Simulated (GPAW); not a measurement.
Input of a GPAW 26.7.0 run:

File run.py:

```python
from ase import Atoms
from ase.dft.bandgap import bandgap
from ase.io import write
from gpaw import GPAW, PW

atoms = Atoms(['Hf', 'Te', 'Se', 'Se', 'Se', 'Se'],
              cell=[[6.626862, 0.0, 0.0],
                    [0.0, 3.866784, 0.0],
                    [-0.04417, 0.0, 6.848596]],
              scaled_positions=[[0.0, 0.5, 0.5],
                                [0.0, 0.0, 0.0],
                                [0.235258, 0.0, 0.343347],
                                [0.757593, 0.5, 0.18278],
                                [0.242407, 0.5, 0.81722],
                                [0.764742, 0.0, 0.656653]],
              pbc=True)

calc = GPAW(mode=PW(600),
            xc='TB09',
            kpts={'size': (4, 6, 4), 'gamma': True},
            occupations={'name': 'fermi-dirac', 'width': 0.05},
            nbands=38,
            convergence={'density': 1e-05, 'energy': 1e-05},
            eigensolver='cg',
            maxiter=150,
            txt='gpaw.txt')
atoms.calc = calc
energy = atoms.get_potential_energy()
calc.write('gs.gpw')
write('result.traj', atoms)
print('Fermi level:', round(calc.get_fermi_level(), 4), 'eV')
print(f'Gap: {bandgap(calc)[0]:.4f} eV, direct: {bandgap(calc, direct=True)[0]:.4f} eV')
```

Potentials or basis: GPAW PAW data sets for LDA (gpaw-data 1.2.1), pw.

Command:

```console
$ OMP_NUM_THREADS=1 python run.py
```

(1) Estimate the band gap on the k mesh.

Results:

(1) 1.20 eV, direct.

Caveat: a model potential gives levels but no total energy; spin-orbit coupling is left out, which moves the levels of the heavy elements.

Cost: the TB-mBJ single point behind this (6 atoms in its input) took 8.3 min of wall time on one thread of Arm Neoverse V2. The host was shared with other jobs, which can slow a run.
